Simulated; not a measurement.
# CoPdO2: pulling the crystal apart

This session takes CoPdO2 and sets out to open the crystal across a (0 0 1) plane.

Method: DFT PBE+U, scalar-relativistic, plane waves, PAW.

4 further runs of the same task are left out: 1 that didn't finish, 3 set aside as unsound or not needed.

### Step 1. The system as given

Symmetry: R-3m, No. 166, trigonal system. Conventional cell: a = 2.866 Å, b = 2.866 Å, c = 17.833 Å, α = 90.00°, β = 90.00°, γ = 120.00°. Around Co (site symmetry -3m) lie 6 O at 1.92 Å. Pd (site symmetry -3m) is surrounded by 2 O at 2.00 Å. O (site symmetry 3m) is surrounded by 3 Co at 1.92 Å and 1 Pd at 2.00 Å.

Coordinates:

```cif
data_structure
_symmetry_space_group_name_H-M 'P 1'
_symmetry_Int_Tables_number 1
_cell_length_a 2.8662
_cell_length_b 2.8662
_cell_length_c 17.8333
_cell_angle_alpha 90.000
_cell_angle_beta 90.000
_cell_angle_gamma 60.000
_cell_volume 126.87
loop_
_atom_site_label
_atom_site_type_symbol
_atom_site_fract_x
_atom_site_fract_y
_atom_site_fract_z
_atom_site_occupancy
Co1 Co 0.00000 0.00000 0.50000 1
Co2 Co 0.33333 0.33333 0.83333 1
Co3 Co 0.66667 0.66667 0.16667 1
Pd1 Pd 0.33333 0.33333 0.33333 1
Pd2 Pd 0.66667 0.66667 0.66667 1
Pd3 Pd 0.00000 0.00000 0.00000 1
O1 O 0.00000 0.00000 0.11229 1
O2 O 0.33333 0.33333 0.44562 1
O3 O 0.66667 0.66667 0.77896 1
O4 O 0.00000 0.00000 0.88771 1
O5 O 0.33333 0.33333 0.22104 1
O6 O 0.66667 0.66667 0.55438 1
```

It is built from the cell relaxed beforehand with the same method (10.57 Å³/atom).

### Step 2. Zero of the scan

Input file input.yaml:

```yaml
crystal:
  lattice:
    - [-1.4330852831, -2.4821765219, 0.0]
    - [1.4330852831, -2.4821765219, 0.0]
    - [0.0, 0.0, 17.8332604672]
  atoms:
    - { symbol: Co, position: [1.0, 1.0, 0.5] }
    - { symbol: Co, position: [0.3333333333, 0.3333333333, 0.8333333333] }
    - { symbol: Co, position: [0.6666666667, 0.6666666667, 0.1666666667] }
    - { symbol: Pd, position: [0.3333333333, 0.3333333333, 0.3333333333] }
    - { symbol: Pd, position: [0.6666666667, 0.6666666667, 0.6666666667] }
    - { symbol: Pd, position: [1.0, 0.0, 0.0] }
    - { symbol: O, position: [1.0, 1.0, 0.1122911703] }
    - { symbol: O, position: [0.3333333333, 0.3333333333, 0.4456245037] }
    - { symbol: O, position: [0.6666666667, 0.6666666667, 0.778957837] }
    - { symbol: O, position: [1.0, 1.0, 0.8877088297] }
    - { symbol: O, position: [0.3333333333, 0.3333333333, 0.221042163] }
    - { symbol: O, position: [0.6666666667, 0.6666666667, 0.5543754963] }
basis:
  ecutwfc: 420
kpoints:
  mp_grid: { grid: [19, 19, 3] }
hamiltonian:
  xc: pbe
  hubbard: { sites: [{ species: Co, l: d, u_eff: 3.32 }] }
scf:
  occupations: { method: gaussian, width: 0.15 }
output:
  forces: true
  stress: true
  eigenvalues: true
  write_density: true
  write_potential: true
  elf: true
  volumetric_format: npy
```

Launch:

```sh
$ dft run input.yaml --threads 2 --pin off --max-ram 5120MiB --backend cpu --events-out ev --progress --plain --runs-dir out
```

The program printed:

```text
Warning: RAYON_NUM_THREADS=2 ignored (pool sized by the plan → 2); use --threads N
Co: projections on atomic orbitals take those of the free atom [Ne] 3s2 3p6 3d7 4s2, of charge +0.00 (hamiltonian.pseudopotentials.projection_atoms); the dataset's partial waves leave at most 1.4e-6 of an orbital's norm unspanned inside its sphere
Pd: projections on atomic orbitals take those of the free atom [Ar 3d10] 4s2 4p6 4d10, of charge +0.00 (hamiltonian.pseudopotentials.projection_atoms); the dataset's partial waves leave at most 1.0e-5 of an orbital's norm unspanned inside its sphere
O: projections on atomic orbitals take those of the free atom [He] 2s2 2p4, of charge +0.00 (hamiltonian.pseudopotentials.projection_atoms); the dataset's partial waves leave at most 1.9e-8 of an orbital's norm unspanned inside its sphere
Engine: dft, x86_64-unknown-linux-gnu
Pseudopotentials: kind: paw
Pseudopotential: Co, paw, valence charge 17, recommended cutoff 420 eV (normal), Co.paw
Pseudopotential: Pd, paw, valence charge 18, recommended cutoff 420 eV (normal), Pd.paw
Pseudopotential: O, paw, valence charge 6, recommended cutoff 420 eV (normal), O.paw
Functional definition: PBE
  parameter kappa = 0.804
  parameter beta = 0.06672455060314922
  exchange = pbe_x(kappa = kappa, mu = beta*pi^2/3)
  correlation = pbe_c(beta = beta)
Crystal: 12 atoms, lattice volume = 126.872 Å³
Basis set: ecut = 420 eV, 2471 PW (Γ), exchange–correlation on 40×40×240 points (8 copies of the dense FFT grid, shifted against one another)
Bands: 85, of which v1, the nominal top of the filled ones, is band 71 counted from 1 (70 counted from 0)
Symmetry: 36 space group operations
Space group: R-3m (ITA 166), of the structure as read, at distance tolerance 5.0e-5 Å
k-points: 110 of 1083
Non-local potential: Co, projectors of the file, l = 0: 3, l = 1: 2, l = 2: 3, l = 3: 1
Non-local potential: Pd, projectors of the file, l = 0: 2, l = 1: 2, l = 2: 2, l = 3: 1
Non-local potential: O, projectors of the file, l = 0: 2, l = 1: 2, l = 2: 1
PAW form: soft (Blöchl's): semilocal exchange-correlation on the pseudo side does not see the compensation charge
PAW one-centre angular grid: Co, 590 points (default); XC on 64 Gauss nodes
PAW one-centre angular grid: Pd, 590 points (default); XC on 64 Gauss nodes
PAW one-centre angular grid: O, 110 points (default); XC on 64 Gauss nodes
Initial density: superposition of atomic densities (chi_scale 0.1, normalization cell, long waves of neutral atoms under a Hubbard term (reshape's long-wave potential 0.32 eV rms, cloud 2.05 Å wide))
Initial wavefunctions: pseudopotential atomic-orbital guess
Functional: x = pbe(κ = 0.804, μ = 0.2195149727645171), c = pbe(β = 0.06672455060314922)
SCF iter   1: F=—  HF=-39727.536443 eV  |F-HF|=—  |Δ(HF+E_count)|=         —  Δρ=6.14e-1  dr2=7.72e2  ethr=3.10e-3  ⟨swp⟩=5.4  Hψ=31421  notcnv=0  defer=47
preconditioner: auto → Kerker (q_TF=auto, 2.777 Å⁻¹)  [metal: Δε(μ)=0.015 eV  Ē_g=10.792 eV  σ=0.150 eV  W_gap=0.06  n_scr=56 (ndim 8)  ℏωp=31.8 eV  f_vac=0.000  D(μ)=6.87/eV (n_scr^D=82)]
SCF iter   2: F=—  HF=-39763.328357 eV  |F-HF|=—  |Δ(HF+E_count)|=    3.58e1  Δρ=8.57e-1  dr2=8.05e2  ethr=3.10e-3  ⟨swp⟩=5.2  Hψ=28510  notcnv=0  defer=467
SCF iter   3: F=—  HF=-39702.628581 eV  |F-HF|=—  |Δ(HF+E_count)|=    6.07e1  Δρ=3.57e-1  dr2=1.31e2  ethr=3.10e-3  ⟨swp⟩=4.0  Hψ=22411  notcnv=0  defer=410
SCF iter   4: F=—  HF=-39690.252969 eV  |F-HF|=—  |Δ(HF+E_count)|=    1.24e1  Δρ=8.26e-2  dr2=2.96e0  ethr=3.10e-3  ⟨swp⟩=3.0  Hψ=20669  notcnv=0  defer=461
SCF iter   5: F=—  HF=-39692.665350 eV  |F-HF|=—  |Δ(HF+E_count)|=    2.41e0  Δρ=1.01e-1  dr2=9.27e0  ethr=2.10e-3  ⟨swp⟩=2.1  Hψ=16060  notcnv=0  defer=461
SCF iter   6: F=—  HF=-39691.434081 eV  |F-HF|=—  |Δ(HF+E_count)|=    1.23e0  Δρ=3.24e-2  dr2=7.79e-1  ethr=2.10e-3  ⟨swp⟩=2.2  Hψ=19366  notcnv=0  defer=467
SCF iter   7: F=—  HF=-39691.580108 eV  |F-HF|=—  |Δ(HF+E_count)|=   1.46e-1  Δρ=1.06e-2  dr2=1.22e-1  ethr=5.53e-4  ⟨swp⟩=2.0  Hψ=13508  notcnv=0  defer=461
SCF iter   8: F=—  HF=-39691.574877 eV  |F-HF|=—  |Δ(HF+E_count)|=   5.23e-3  Δρ=3.83e-3  dr2=1.33e-2  ethr=8.65e-5  ⟨swp⟩=1.9  Hψ=11646  notcnv=0  defer=461
SCF iter   9: F=—  HF=-39691.573654 eV  |F-HF|=—  |Δ(HF+E_count)|=   1.22e-3  Δρ=1.27e-3  dr2=1.84e-3  ethr=9.43e-6  ⟨swp⟩=2.1  Hψ=11357  notcnv=0  defer=461
SCF iter  10: F=—  HF=-39691.573894 eV  |F-HF|=—  |Δ(HF+E_count)|=   2.40e-4  Δρ=1.79e-3  dr2=4.20e-3  ethr=1.30e-6  ⟨swp⟩=2.0  Hψ=16576  notcnv=0  defer=461
SCF iter  11: F=—  HF=-39691.573516 eV  |F-HF|=—  |Δ(HF+E_count)|=   3.79e-4  Δρ=8.27e-4  dr2=1.17e-3  ethr=1.30e-6  ⟨swp⟩=1.3  Hψ=8945  notcnv=0  defer=461
SCF iter  12: F=—  HF=-39691.573386 eV  |F-HF|=—  |Δ(HF+E_count)|=   1.30e-4  Δρ=1.45e-4  dr2=3.49e-5  ethr=8.27e-7  ⟨swp⟩=1.0  Hψ=8889  notcnv=0  defer=461
SCF iter  13: F=—  HF=-39691.573321 eV  |F-HF|=—  |Δ(HF+E_count)|=   6.45e-5  Δρ=4.46e-5  dr2=5.30e-6  ethr=2.48e-8  ⟨swp⟩=2.5  Hψ=12467  notcnv=0  defer=461
SCF iter  14: F=—  HF=-39691.573321 eV  |F-HF|=—  |Δ(HF+E_count)|=   4.01e-7  Δρ=2.68e-5  dr2=9.05e-7  ethr=3.76e-9  ⟨swp⟩=2.4  Hψ=12721  notcnv=0  defer=461
SCF iter  15: F=-39691.573321 eV  HF=-39691.573321 eV  |F-HF|=3.92e-9  |Δ(HF+E_count)|=   2.05e-9  Δρ=4.83e-6  dr2=2.42e-8  ethr=7.09e-11  ⟨swp⟩=14.0  Hψ=68568  notcnv=0
SCF 1 converged in 15 iterations: F = -39691.573321 eV  dr2 = 2.42e-8
SCF converged after 15 iterations
Free energy (F): -39691.573321 eV
Harris-Foulkes:  -39691.573321 eV  (|F-HF|=3.92e-9)
Internal energy: -39691.549681 eV  (E = F + TS)
E sigma→0 (E₀):  -39691.561501 eV
Entropy (-TS):   -0.023639 eV (-1.970 meV/atom)
Fermi energy:    14.223468 eV
--- Per-component energies (eV) ---
  E_band       = -1571.419068
  E_kinetic    = 3933.554592
  E_local      = -18257.060211  (includes V_loc(G=0)·N_el)
  E_nonlocal   = 2304.175333
  E_hartree    = 7462.270665
  E_xc         = -1417.689083
  E_vxc        = -1805.023280  (∫ρ·V_xc dr)
  E_hubbard    = 4.984246  (on-site DFT+U / exact-exchange correction)
  E_vhub       = -26.709045  (the Hubbard potential's part of the band-sum identity)
  E_paw        = -16733.588696  (= ΣΔE_a)
  E_vpaw       = -2644.918985  (= ΣTr[D̂ρ^β])
  E_aug_tail   = 0.014979  (compensation charges beyond the density's cutoff)
  E_ewald      = -16988.211505
  E_smearing   = -0.023639  (= −TS)
  E_closure    = -0.000000  (closes the sum)
  Σ components = -39691.573321   (vs F -39691.573321, Δ=0.00e0)
--- Forces (eV/Å), atoms counted from 1 ---
  atom   1  Co    -0.00000000    -0.00000000     0.00000000
  atom   2  Co    -0.00000000     0.00000000     0.00000000
  atom   3  Co    -0.00000000     0.00000000     0.00000000
  atom   4  Pd    -0.00000000    -0.00000000     0.00000000
  atom   5  Pd     0.00000000    -0.00000000     0.00000000
  atom   6  Pd     0.00000000    -0.00000000    -0.00000000
  atom   7  O     -0.00000000    -0.00000000     0.00524229
  atom   8  O     -0.00000000    -0.00000000     0.00524229
  atom   9  O     -0.00000000    -0.00000000     0.00524229
  atom  10  O      0.00000000     0.00000000    -0.00524229
  atom  11  O      0.00000000     0.00000000    -0.00524229
  atom  12  O      0.00000000     0.00000000    -0.00524229
  max |Σ_I F_I| component: 7.40e-17 eV/Å
--- Stress (GPa, compression-positive) ---
       -0.018538      -0.000000       0.000000
       -0.000000      -0.018538      -0.000000
        0.000000      -0.000000       0.116971
  P = ⅓ Tr σ = 0.0266 GPa (0.266 kbar)
--- Band table (eV; the first three rows and the last of 110) ---
  k-point 0: bands = ["-81.2028", "-81.2027", "-81.2027", "-70.2778", "-70.2777", "-70.2777", "-44.4934", "-44.4934", "-44.4934", "-44.4934", "-44.4934", "-44.4934", "-44.4078", "-44.4078", "-44.4078", "-36.3821", "-36.3821", "-36.3820", "-35.7041", "-35.7041", "-35.7041", "-35.7041", "-35.7041", "-35.7041", "-6.4340", "-6.3165", "-6.3165", "-4.7769", "-4.7769", "-4.5858", "5.6720", "6.3828", "6.3828", "8.3499", "8.3499", "8.4266", "8.4266", "8.4266", "8.4266", "9.0725", "9.0725", "9.2076", "9.3613", "9.3613", "10.5468", "11.0367", "11.0367", "11.0367", "11.0367", "11.3021", "11.3021", "11.4009", "11.4009", "11.4009", "11.4009", "11.6236", "11.6236", "11.6907", "11.6907", "11.6907", "11.6907", "11.7045", "11.7045", "12.0282", "12.4645", "12.4645", "12.7067", "12.7067", "13.3141", "13.3141", "13.3141", "13.3141", "16.3203", "16.3203", "16.3203", "16.3203", "16.5134", "16.5134", "17.1137", "17.9031", "17.9031", "19.9940", "19.9940", "20.6596", "23.4286"]
  k-point 1: bands = ["-81.2028", "-81.2028", "-81.2027", "-70.2777", "-70.2777", "-70.2776", "-44.4934", "-44.4934", "-44.4934", "-44.4934", "-44.4934", "-44.4934", "-44.4078", "-44.4078", "-44.4078", "-36.3821", "-36.3821", "-36.3820", "-35.7042", "-35.7042", "-35.7041", "-35.7041", "-35.7041", "-35.7041", "-6.4171", "-6.3722", "-6.2768", "-4.8377", "-4.6885", "-4.6143", "5.7633", "6.0203", "6.7016", "8.3612", "8.3612", "8.3908", "8.3908", "8.4510", "8.4510", "8.7003", "9.2076", "9.2100", "9.3037", "9.7987", "10.3119", "10.9354", "10.9354", "11.1920", "11.1920", "11.2857", "11.2857", "11.3985", "11.3985", "11.4268", "11.4268", "11.5354", "11.5354", "11.6845", "11.6845", "11.6996", "11.6996", "11.7056", "11.7056", "12.1438", "12.3345", "12.5213", "12.8248", "12.8248", "13.0730", "13.0730", "13.4603", "13.4603", "16.2560", "16.2560", "16.4112", "16.4112", "16.4854", "16.4854", "17.2091", "17.4863", "18.3229", "19.5717", "20.3846", "20.6002", "23.3790"]
  k-point 2: bands = ["-81.2026", "-81.2026", "-81.2026", "-70.2772", "-70.2771", "-70.2771", "-44.4952", "-44.4952", "-44.4952", "-44.4939", "-44.4939", "-44.4939", "-44.4075", "-44.4075", "-44.4075", "-36.3814", "-36.3814", "-36.3814", "-35.7095", "-35.7095", "-35.7095", "-35.7055", "-35.7055", "-35.7055", "-6.4032", "-6.2855", "-6.2855", "-4.7721", "-4.7720", "-4.5820", "5.7081", "6.4156", "6.4167", "8.2572", "8.2582", "8.2602", "8.3723", "8.4496", "8.4518", "9.1454", "9.1456", "9.2595", "9.5276", "9.5285", "10.6349", "10.7636", "10.8490", "10.8493", "10.9420", "11.1025", "11.1365", "11.3937", "11.4169", "11.5736", "11.6024", "11.6568", "11.6569", "11.6651", "11.6856", "11.7344", "11.7376", "11.7406", "11.7612", "12.0515", "12.4581", "12.4602", "12.6802", "12.7179", "13.2209", "13.2463", "13.3520", "13.3752", "16.2131", "16.2699", "16.2827", "16.3343", "16.4383", "16.4976", "17.1639", "17.9443", "17.9526", "20.1173", "20.1236", "20.8035", "23.5451"]
  k-point 109: bands = ["-81.1961", "-81.1961", "-81.1960", "-70.2552", "-70.2552", "-70.2552", "-44.5412", "-44.5412", "-44.5412", "-44.5345", "-44.5345", "-44.5345", "-44.3968", "-44.3968", "-44.3968", "-36.3554", "-36.3554", "-36.3554", "-35.8525", "-35.8525", "-35.8525", "-35.8322", "-35.8322", "-35.8322", "-4.8325", "-4.8207", "-4.7934", "-4.6369", "-4.6080", "-4.5953", "6.9325", "6.9333", "6.9731", "7.2783", "7.3207", "7.3706", "7.8235", "7.8423", "7.9548", "8.3022", "8.3427", "8.3687", "9.2653", "9.3026", "9.3301", "9.4869", "9.4906", "9.5548", "11.3165", "11.3240", "11.3273", "11.4893", "11.5162", "11.5636", "11.6907", "11.7088", "11.7878", "11.8183", "11.8307", "11.9627", "12.0380", "12.0774", "12.0853", "12.3833", "12.3983", "12.4438", "12.5558", "12.5567", "12.6089", "14.5906", "14.5964", "14.6041", "15.8615", "15.8637", "15.8751", "16.0750", "16.1018", "16.1699", "21.0609", "21.1254", "21.1600", "22.3496", "22.3563", "22.3741", "24.4917"]
Occupation matrices written to <dir>
```

Run time: 1.9 min. Hardware: 2 threads of AMD EPYC 7R43 (Zen 3), shared host; peak memory 1.6 GiB.

Density in a lattice plane of the grid's cell (edges 2.87 and 17.83 Å, at 0.000 of the third edge), which holds Co and Pd and O.

Values in e/Å³, 12 rows by 6 columns:
```
 3.05  1.26  0.21  0.08  0.21  1.26
 0.35  0.31  0.49  0.92  0.48  0.31
 0.04  0.08  0.21  0.34  0.21  0.08
 0.18  0.27  0.80  1.56  0.80  0.27
 0.09  0.11  0.21  0.31  0.21  0.11
56.78  9.99  0.49  0.24  0.49  9.99
 0.09  0.11  0.21  0.31  0.21  0.11
 0.18  0.27  0.80  1.56  0.80  0.27
 0.04  0.08  0.21  0.34  0.21  0.08
 0.35  0.31  0.48  0.92  0.49  0.31
 3.05  1.26  0.21  0.08  0.21  1.26
13.87  8.50  0.80  0.25  0.80  8.50
```
Columns run along the first of these edges and rows up along the second, over one cell in 6 and 12 even steps from the bottom left corner. Atoms in the plane (fractional): Co at (1.00, 0.50), Pd at (1.00, 0.00), O at (1.00, 0.11), O at (1.00, 0.89).

ELF in the same plane.

Ten even steps from ' ' (0.02) to '@' (0.98):
```
......  ....
==##==  ==##
##++..::..++
    ::--::  
    ::==::  
....::--::..
....::--::..
      ..    
::..==**==..
@@**..  ..**
::..==**==..
      ..    
....::--::..
....::--::..
    ::==::  
    ::--::  
##++..::..++
==##==  ==##
......  ....
::==::..::==
```
Columns run along the first of these edges and rows up along the second, over one cell in 6 and 20 even steps from the bottom left corner. Atoms in the plane (fractional): Co at (1.00, 0.50), Pd at (1.00, 0.00), O at (1.00, 0.11), O at (1.00, 0.89).

Both are smooth fields of the valence electrons: close to the nuclei they are not physical.

Maxima of ELF outside the ion cores: 0.86 on the O–Co line, 0.7 Å from O; 0.84 in the shell around O, 0.6 Å from O.

The cell is repeated 3 times, 12 atoms in all. Reference values: F = -39691.5733 eV; pressure 0.03 GPa; largest force 0.005 eV/Å; gap on the mesh none (metal).

### Step 3. Variant: xc_grid 3

input.yaml: that of step 2 with these lines changed.

```diff
@@ -20,2 +20,3 @@
   ecutwfc: 420
+  xc_grid: 3
 kpoints:
@@ -29,7 +30,3 @@
   forces: true
+  eigenvalues: true
   stress: true
-  eigenvalues: true
-  write_density: true
-  write_potential: true
-  elf: true
-  volumetric_format: npy
```

Launch:

```sh
$ dft run input.yaml --threads 2 --pin off --max-ram 5120MiB --backend cpu --events-out ev --progress --plain --runs-dir out
```

The program printed (excerpt; [...] marks lines left out):

```text
Warning: RAYON_NUM_THREADS=2 ignored (pool sized by the plan → 2); use --threads N
Co: projections on atomic orbitals take those of the free atom [Ne] 3s2 3p6 3d7 4s2, of charge +0.00 (hamiltonian.pseudopotentials.projection_atoms); the dataset's partial waves leave at most 1.4e-6 of an orbital's norm unspanned inside its sphere
Pd: projections on atomic orbitals take those of the free atom [Ar 3d10] 4s2 4p6 4d10, of charge +0.00 (hamiltonian.pseudopotentials.projection_atoms); the dataset's partial waves leave at most 1.0e-5 of an orbital's norm unspanned inside its sphere
O: projections on atomic orbitals take those of the free atom [He] 2s2 2p4, of charge +0.00 (hamiltonian.pseudopotentials.projection_atoms); the dataset's partial waves leave at most 1.9e-8 of an orbital's norm unspanned inside its sphere
[...]
Pseudopotentials: kind: paw
[...]
SCF converged after 15 iterations
Free energy (F): -39691.573385 eV
[...]
E sigma→0 (E₀):  -39691.561565 eV
Entropy (-TS):   -0.023639 eV (-1.970 meV/atom)
Fermi energy:    14.223469 eV
[...]
--- Forces (eV/Å), atoms counted from 1 ---
  atom   1  Co    -0.00000000    -0.00000000     0.00000000
  atom   2  Co     0.00000000    -0.00000000     0.00000000
  atom   3  Co    -0.00000000    -0.00000000    -0.00000000
  atom   4  Pd     0.00000000     0.00000000     0.00000000
  atom   5  Pd     0.00000000    -0.00000000    -0.00000000
  atom   6  Pd    -0.00000000     0.00000000     0.00000000
  atom   7  O      0.00000000    -0.00000000     0.00524502
  atom   8  O     -0.00000000    -0.00000000     0.00524502
[...]
--- Stress (GPa, compression-positive) ---
       -0.018619      -0.000000       0.000000
       -0.000000      -0.018619      -0.000000
        0.000000      -0.000000       0.116872
  P = ⅓ Tr σ = 0.0265 GPa (0.265 kbar)
--- Band table (eV; the first three rows and the last of 110) ---
[...]
Occupation matrices written to <dir>
```

Wall time 1.8 min (2 threads of AMD EPYC 7R43 (Zen 3), shared host); peak memory 1.7 GiB.

```csv
run,ending,energy change,pressure (GPa),gap (eV),force (eV/Å),cycles,time
step 2,converged,0,0.0,0.00,0.01,15,1.9 min
variant,converged,0.0 meV/atom,0.0,0.00,0.01,15,1.8 min
```

Changing the numerical grids leaves the energy as it was (0.0 meV/atom).

### Step 4. Setting up pulling the crystal apart

The cut lies on the cell's a–b face, a (0 0 1) plane of area 7.11 Å², between layers 2.00 Å apart (O below, Pd above); the cell is 17.8 Å thick. Vector c is lengthened by d along the normal with the atoms' Cartesian places fixed: one unrelaxed cut per cell.

(Part 1 of 2 ends here.)
